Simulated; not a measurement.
# Molecular dynamics of Li5Mg2P2C2O14, charge -1

The input (input.yaml):

```yaml
crystal:
  lattice:
    - [5.0675, 0.0, 0.0]
    - [0.0, 6.424889, 0.0]
    - [-0.31281, 0.0, 8.3092]
  atoms:
    - { symbol: Li, position: [0.982564, 0.497869, 0.000389] }
    - { symbol: Li, position: [0.543769, 0.183165, 0.172141] }
    - { symbol: Li, position: [0.446821, 0.943083, 0.502084] }
    - { symbol: Li, position: [0.456231, 0.683165, 0.827859] }
    - { symbol: Li, position: [0.017436, 0.997869, 0.999611] }
    - { symbol: Mg, position: [0.976693, 0.748696, 0.280509] }
    - { symbol: Mg, position: [0.023307, 0.248696, 0.719491] }
    - { symbol: P, position: [0.036492, 0.247267, 0.332834] }
    - { symbol: P, position: [0.963508, 0.747267, 0.667166] }
    - { symbol: C, position: [0.497165, 0.740424, 0.13948] }
    - { symbol: C, position: [0.502835, 0.240424, 0.86052] }
    - { symbol: O, position: [0.67553, 0.730456, 0.031026] }
    - { symbol: O, position: [0.251244, 0.769198, 0.094826] }
    - { symbol: O, position: [0.910515, 0.062171, 0.234169] }
    - { symbol: O, position: [0.990434, 0.443495, 0.22968] }
    - { symbol: O, position: [0.56534, 0.726622, 0.291531] }
    - { symbol: O, position: [0.336266, 0.207607, 0.367226] }
    - { symbol: O, position: [0.890852, 0.274548, 0.492829] }
    - { symbol: O, position: [0.109148, 0.774548, 0.507171] }
    - { symbol: O, position: [0.663734, 0.707607, 0.632774] }
    - { symbol: O, position: [0.43466, 0.226622, 0.708469] }
    - { symbol: O, position: [0.009566, 0.943495, 0.77032] }
    - { symbol: O, position: [0.089485, 0.562171, 0.765831] }
    - { symbol: O, position: [0.748756, 0.269198, 0.905174] }
    - { symbol: O, position: [0.32447, 0.230456, 0.968974] }
total_charge: -1
basis:
  ecutwfc: 420.0
kpoints:
  mp_grid: { grid: [2, 2, 1] }
hamiltonian:
  xc: pbe
  dispersion: d3bj
scf:
  occupations: { method: fermi_dirac, width: 0.05 }
  lower_state_search: "off"
  max_iter: 62
md:
  timestep: 1.5
  n_steps: 200
  ensemble: nvt_nose_hoover
  temperature: 500.0
  initial_velocities: zero
  seed: 991452
  nose_hoover: { tau: 100.0, chain_length: 1 }
```

Launched with:

```bash
$ dft run input.yaml --threads 1 --pin off --max-ram 3072MiB --backend cpu --events-out ev --progress --plain --runs-dir out
```

It starts from an unrelaxed structure (largest force component 2.29 eV/Å).

Output, in part (step lines):

```
md step     0: t =     0.00 fs  T =     0.0 K  F+E_penalty+E_count = -14846.52341620 eV  E_kin = 0.000000 eV  conserved = -14846.52341620 eV  (10 SCF iters)
md step     1: t =     1.50 fs  T =     5.8 K  F+E_penalty+E_count = -14846.54180627 eV  E_kin = 0.017867 eV  conserved = -14846.52394266 eV  (6 SCF iters)
md step     2: t =     3.00 fs  T =    20.5 K  F+E_penalty+E_count = -14846.58880905 eV  E_kin = 0.063569 eV  conserved = -14846.52527239 eV  (7 SCF iters)
md step     3: t =     4.50 fs  T =    37.8 K  F+E_penalty+E_count = -14846.64391032 eV  E_kin = 0.117312 eV  conserved = -14846.52673289 eV  (7 SCF iters)
md step     4: t =     6.00 fs  T =    50.8 K  F+E_penalty+E_count = -14846.68486039 eV  E_kin = 0.157711 eV  conserved = -14846.52749446 eV  (7 SCF iters)
md step     5: t =     7.50 fs  T =    56.1 K  F+E_penalty+E_count = -14846.70042074 eV  E_kin = 0.174024 eV  conserved = -14846.52706125 eV  (4 SCF iters)
md step     6: t =     9.00 fs  T =    55.7 K  F+E_penalty+E_count = -14846.69752307 eV  E_kin = 0.172815 eV  conserved = -14846.52577499 eV  (3 SCF iters)
md step     7: t =    10.50 fs  T =    55.6 K  F+E_penalty+E_count = -14846.69569221 eV  E_kin = 0.172503 eV  conserved = -14846.52472607 eV  (4 SCF iters)
[... lines left out ...]
```

The steps, from the saved trajectory:

```
time (fs)  T (K)  potential energy less start (eV)  conserved less start (meV/atom)
      0.0      0                             0.000                             0.00
      9.0     56                            -0.174                            -0.09
     18.0     92                            -0.280                            -0.10
     27.0    132                            -0.395                            -0.15
     36.0    166                            -0.478                            -0.12
     45.0    168                            -0.452                            -0.03
     54.0    168                            -0.415                            -0.04
     63.0    166                            -0.365                            -0.04
     72.0    191                            -0.394                            -0.15
     81.0    197                            -0.357                            -0.13
     90.0    229                            -0.384                            -0.06
     99.0    265                            -0.401                            -0.02
    108.0    251                            -0.247                             0.06
    117.0    314                            -0.329                            -0.08
    126.0    314                            -0.193                            -0.05
    135.0    341                            -0.132                            -0.05
    144.0    344                             0.020                             0.05
    153.0    367                             0.133                             0.10
    162.0    374                             0.300                             0.08
    171.0    418                             0.362                            -0.04
    180.0    397                             0.630                             0.04
    189.0    420                             0.776                             0.15
    198.0    468                             0.879                             0.28
    207.0    549                             0.913                             0.14
    216.0    614                             1.009                             0.07
    225.0    658                             1.203                             0.18
    234.0    632                             1.617                             0.30
    243.0    613                             1.991                             0.48
    252.0    723                             1.992                             0.42
    261.0    849                             1.956                             0.36
    270.0    879                             2.243                             0.51
    279.0    973                             2.293                             0.27
    288.0    806                             3.126                             0.62
    297.0    884                             3.151                             0.52
```

The run went to its last step. The conserved energy stayed within 0.9 meV per atom of its start (net change 0.57 meV per atom), so the integration is sound. The mean temperature of the second half is 25 % above the set value. A run of 0.3 ps of so small a system gives no equilibrium averages. Limits of this set-up: coarse k mesh, charged cell in a uniform background, uncorrected.

Mean squared displacements from the first frame to the last, about the centre of mass: Li 0.74 Å², Mg 0.18 Å², P 0.13 Å², C 0.14 Å², O 0.43 Å².

Last frame:

```xyz
25
Lattice="5.0675 0.0000 0.0000 0.0000 6.4249 0.0000 -0.3128 0.0000 8.3092" Properties=species:S:1:pos:R:3
Li 5.790 3.011 0.006
Li 2.106 0.983 1.754
Li 1.979 5.901 4.383
Li 2.905 3.676 6.420
Li 0.275 5.755 7.758
Mg 4.634 4.730 2.509
Mg 0.042 1.933 5.603
P -0.163 1.732 2.946
P 4.730 5.117 5.350
C 2.354 4.292 1.169
C 2.459 1.518 7.229
O 2.971 3.996 0.066
O 1.166 4.856 1.122
O 4.239 0.396 2.305
O 5.221 2.673 1.736
O 2.843 4.007 2.276
O 1.193 1.225 3.521
O 3.998 2.453 4.109
O 0.659 4.782 4.229
O 3.290 5.021 4.981
O 1.733 2.218 6.456
O 0.133 6.422 6.084
O -0.093 4.035 6.535
O 3.768 1.760 7.216
O 1.976 0.589 7.990
```

The run took 14 min on 1 thread of Arm Neoverse V1, on a shared host, peak memory 0.6 GiB.
